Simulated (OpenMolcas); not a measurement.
# Zr³⁺ among point charges: CASSCF and CASPT2 levels and susceptibility

Aim: the splitting of the states of Zr³⁺ in the field of 8 point charges, its lowest levels with spin-orbit coupling and its magnetic susceptibility.

Program: OpenMolcas 26.06. Level of theory: state-averaged CASSCF and CASPT2, spin-orbit coupling by RASSI with atomic mean-field integrals. These are calculated values, not measurements, unless marked.

## 1. The system

* Species: Zr³⁺ (zirconium, Z = 40, 37 electrons)
* Basis: ANO-RCC-VDZP [6s5p3d1f], 43 functions
* Scalar Hamiltonian: DKH2, point nucleus
* Inactive shells: 1s 2s 2p 3s 3p 3d 4s 4p
* Active space: 1 electron in 5 orbitals (4d)
* Some configurations of this space: 4d
* Orbitals: optimised for each spin and parity, averaged over all roots

The outer shells:

4d
```
4d [↑ ][  ][  ][  ][  ]
```

The ion sits among 8 point charges of -1 e arranged as a cube (Oh), 2.27 Å from the ion.

The work runs as a chain of OpenMolcas steps in one folder; each step below is one input file. Labels, J, g values, rates, χT and fits are worked out afterwards by a script from the matrices that RASSI stores. The input lists half of the charges; inversion (Group=XYZ) makes the rest.

## 2. One- and two-electron integrals

a.inp reads:

```
&GATEWAY
Coord
1

Zr 0.0 0.0 0.0
Basis=ANO-RCC-VDZP
Group=XYZ
NoMove
AngMom=0.0 0.0 0.0
AMFI
XField
4 Angstrom 0
1.310585 1.310585 1.310585 -1.000000
1.310585 1.310585 -1.310585 -1.000000
1.310585 -1.310585 1.310585 -1.000000
1.310585 -1.310585 -1.310585 -1.000000
&SEWARD
```

Launch:

```
$ OMP_NUM_THREADS=1 MOLCAS_MEM=1689 MOLCAS_PROJECT=a pymolcas a.inp > a.log
```

Output:

```text
Basis set label: ZR.ANO-RCC...6S5P3D1F.

      Electronic valence basis set:
      ------------------
      Associated Effective Charge  40.000000 au
      Associated Actual Charge     40.000000 au
      Nuclear Model: Point charge

      Shell  nPrim  nBasis  Cartesian Spherical Contaminant
         s      21       6        X
         p      18       5        X
         d      13       3                 X
         f       6       1                 X
                  Relativistic Douglas-Kroll-Hess integrals:
                    - DKH order of Hamiltonian: 2
                    - DKH order of Properties : 0
                  Atomic mean-field integrals
```

## 3. Reference wave functions, doublets of even parity, 5 roots

a.inp reads:

```
&RASSCF
FileOrb=start.orb
Symmetry=1
Spin=2
nActEl=1 0 0
Inactive=9 9
Ras2=5 0
CIRoot=5 5 1
SDav=5
CIMx=300
Iter=120 100
PrWF=0.3
OrbListing=Nothing
MaxOrb=0
>>> COPY $Project.JobIph JOB001
```

start.orb holds the contracted functions of the basis, ordered by shell, or the orbitals of the step before.

Output (excerpt; [...] marks lines left out):

```text
[...]
      Number of active orbitals                  5
[...]
      Spin quantum number                      0.5
[...]
      Active orbitals                            5   0
[...]
      Number of CSFs                             5
      Number of root(s) required                 5
[...]
      Convergence after  9 iterations
[...]
      Natural orbitals and occupation numbers for root  1
      sym 1:   0.000000   1.000000   0.000000   0.000000   0.000000
      Natural orbitals and occupation numbers for root  2
      sym 1:  -0.000000   0.000000   0.000000   0.000000   1.000000
      Natural orbitals and occupation numbers for root  3
      sym 1:   1.000000   0.000000   0.000000   0.000000   0.000000
::    RASSCF root number  1 Total energy:  -3599.95878821
::    RASSCF root number  2 Total energy:  -3599.95878821
::    RASSCF root number  3 Total energy:  -3599.92773353
::    RASSCF root number  4 Total energy:  -3599.92773353
::    RASSCF root number  5 Total energy:  -3599.92773353
```

## 4. RASSI: spin-orbit coupling between the states

a.inp reads:

```
&RASSI
NrOfJobIphs=1 5
1 2 3 4 5
IphNames
JOB001
EJob
SpinOrbit
DIPRint=1.0
SOCoupling=1000.0
Subsets=2
Property=9
'ANGMOM' 1 'ANGMOM' 2 'ANGMOM' 3 'MLTPL  1' 1 'MLTPL  1' 2 'MLTPL  1' 3
'AMFI' 1 'AMFI' 2 'AMFI' 3
SOProperty=3
'ANGMOM' 1 'ANGMOM' 2 'ANGMOM' 3
```

Output (excerpt; [...] marks lines left out):

```text
SPIN-FREE ENERGIES:
  (Shifted by EMIN (a.u.) =      -3599.9587882148)
 SF State       Relative EMIN(au)   Rel lowest level(eV)    D:o, cm**(-1)      L_eff
     1             0.0000000000        0.0000000000              0.0000         2.0
     2             0.0000000000        0.0000000000              0.0000         2.0
     3             0.0310546891        0.8450411407           6815.7164         2.0
     4             0.0310546891        0.8450411407           6815.7164         2.0
     5             0.0310546891        0.8450411407           6815.7164         2.0
     Dipole printing threshold changed to   1.00000000E+00
Eigenvalues of complex Hamiltonian:
   -----------------------------------
  (Shifted by EMIN (a.u.) =      -3599.9587882148)
 SO State       Relative EMIN(au)   Rel lowest level(eV)    D:o, cm**(-1)     J-value
     1            -0.0002518077        0.0000000000              0.0000         1.4
     2            -0.0002518077        0.0000000000              0.0000         1.7
     3            -0.0002518077        0.0000000000              0.0000         1.8
     4            -0.0002518077        0.0000000000              0.0000         1.5
     5             0.0301098320        0.8261823051           6663.6097         1.8
     6             0.0301098320        0.8261823051           6663.6097         1.8
     7             0.0301098320        0.8261823051           6663.6097         1.4
     8             0.0301098320        0.8261823051           6663.6097         1.4
     9             0.0334480189        0.9170189989           7396.2570         2.0
    10             0.0334480189        0.9170189989           7396.2570         2.0
Weights of the five most important spin-orbit-free states for each spin-orbit state.
[...]
```

These steps took 1.6 s in all on 1 thread, shared host.

States without spin-orbit coupling:

```
state  degeneracy  E (cm-1)  free-ion L (%)
   2E           2         0         D (100)
  2T2           3      6816         D (100)
```

With spin-orbit coupling:

```csv
E (cm-1),Degeneracy,Label,2S+1,g
0.0,4,Γ8,2,
6664,4,Γ8,2,
7396,2,Γ7,2,2.00 2.00 2.00
```

Principal g values are given for doublets only; a zero marks a field direction without first-order Zeeman splitting.

Powder χT (cm³ K/mol): 0.28 at 2 K, 0.28 at 5 K, 0.28 at 10 K, 0.28 at 20 K, 0.28 at 50 K, 0.29 at 100 K, 0.30 at 150 K, 0.31 at 200 K, 0.31 at 250 K, 0.32 at 300 K.

A ligand-field fit to the states below 45000 cm-1 gives 10Dq = -6816 cm-1, the gap between the two states.

## 5. CASPT2: IPEA 0.25, imaginary shift 0.1 (closed shells correlated: 4s 4p)

a.inp reads:

```
>>> COPY JOB001 $Project.JobIph
&CASPT2
Multistate=5 1 2 3 4 5
NoMult
Frozen=8 6
IPEA=0.25
Imaginary=0.1
MaxIter=60
WThr=0.0 0.3 0.05
PrWF=0.5
NoMix
```

Output:

```text
Orbital specifications:
      -----------------------

      Symmetry species                           1   2
                                                ag  au
      Frozen orbitals                            8   6
      Inactive orbitals                          1   3
      Active orbitals                            5   0
      Secondary orbitals                         7  13
      Deleted orbitals                           0   0
      Number of basis functions                 21  22
Type of calculation                        SS-CASPT2
      Fock operator                              state-specific
      IPEA shift                                 0.25
      Real shift                                 0.00
      Imaginary shift                            0.10
      The input orbitals will be transformed to quasi-canonical
Reference energy:       -3599.9587882148
      E2 (Non-variational):      -0.1647942236
      Shift correction:          -0.0001110991
      E2 (Variational):          -0.1649053227
      Total energy:           -3600.1236935376
      Residual norm:              0.0000002445
      Reference weight:           0.96026
      Contributions to the CASPT2 correlation energy
      Active & Virtual Only:         -0.0000000003
      One Inactive Excited:          -0.0336445405
      Two Inactive Excited:          -0.1311496828
Reference energy:       -3599.9587882148
      E2 (Non-variational):      -0.1648194852
      Shift correction:          -0.0001111873
      E2 (Variational):          -0.1649306724
      Total energy:           -3600.1237188873
      Residual norm:              0.0000002486
      Reference weight:           0.96025
      Contributions to the CASPT2 correlation energy
      Active & Virtual Only:         -0.0000000003
      One Inactive Excited:          -0.0336705608
      Two Inactive Excited:          -0.1311489241
::    CASPT2 Root  1     Total energy:  -3600.12369354
::    CASPT2 Root  2     Total energy:  -3600.12371889
::    CASPT2 Root  3     Total energy:  -3600.09241254
::    CASPT2 Root  4     Total energy:  -3600.09241254
::    CASPT2 Root  5     Total energy:  -3600.09241415
```

Time for this run: 0.52 s (1 thread, shared host).

SS-CASPT2: lowest energy less the reference's lowest, -0.1649 hartree; reference weights 0.960.

Spin-free states, with their symmetry labels:

```
state  degeneracy  E (cm-1)  free-ion L (%)
   2E           2         0         D (100)
  2T2           3      6868         D (100)
```

With spin-orbit coupling:

```tsv
E (cm-1)	Degeneracy	Label	2S+1	g
0	4	Γ8	2	
6720	4	Γ8	2	
7450	2	Γ7	2	2.00 2.00 2.00
```

Powder χT (cm³ K/mol): 0.28 at 2 K, 0.28 at 5 K, 0.28 at 10 K, 0.28 at 20 K, 0.28 at 50 K, 0.29 at 100 K, 0.30 at 150 K, 0.31 at 200 K, 0.31 at 250 K, 0.32 at 300 K.

A ligand-field fit to the states below 45000 cm-1 gives 10Dq = -6868 cm-1, the gap between the two states.

## 6. The methods side by side

A. CASSCF
B. SS-CASPT2, IPEA 0.25, imaginary shift 0.1 (closed shells correlated: 4s 4p)

```
method  ground state  first state of that spin (cm-1)  first gap with spin-orbit (cm-1)  χT at 300 K
     A            2E                         2T2 6816                            6663.6         0.32
     B            2E                         2T2 6868                            6715.1         0.32
```

## 7. Results

```
                                            quantity                                                                        value
                                              method  SS-CASPT2, IPEA 0.25, imaginary shift 0.1 (closed shells correlated: 4s 4p)
                              spin-free ground state                                               2E, 2-fold in its orbital part
first state of the same spin within the active space                                                             2T2 at 6870 cm⁻¹
                                        lowest level                                                                    4-fold Γ8
                                          next level                                                                  6715.1 cm⁻¹
                                         χT at 300 K                                                               0.32 cm³ K/mol
                           effective moment at 300 K                                                                      1.60 μB
```

Cost by method:

```
                                              method  time of its own steps  time with the reference
                                           A. CASSCF                  1.6 s                    1.6 s
B. SS-CASPT2, IPEA 0.25, imaginary shift 0.1, +4s 4p                 0.52 s                    2.1 s
```

Times are of one thread on a shared host.

In words: The spin-free ground state (2E) comes to 100 % from free-ion D terms and keeps the highest spin of the shell. χT at 300 K is 0.32, against 0.38 cm³ K/mol for the spin alone, so orbital moment lowers it. A ligand-field fit to the states below 45000 cm-1 gives 10Dq = -6868 cm-1, the gap between the two states. An orbital doublet at a regular site is open to a Jahn-Teller distortion, which this geometry leaves out. The field of point charges can differ much from that of real complexes. Point charges carry no covalency, so the field is a model and not that of real ligands.
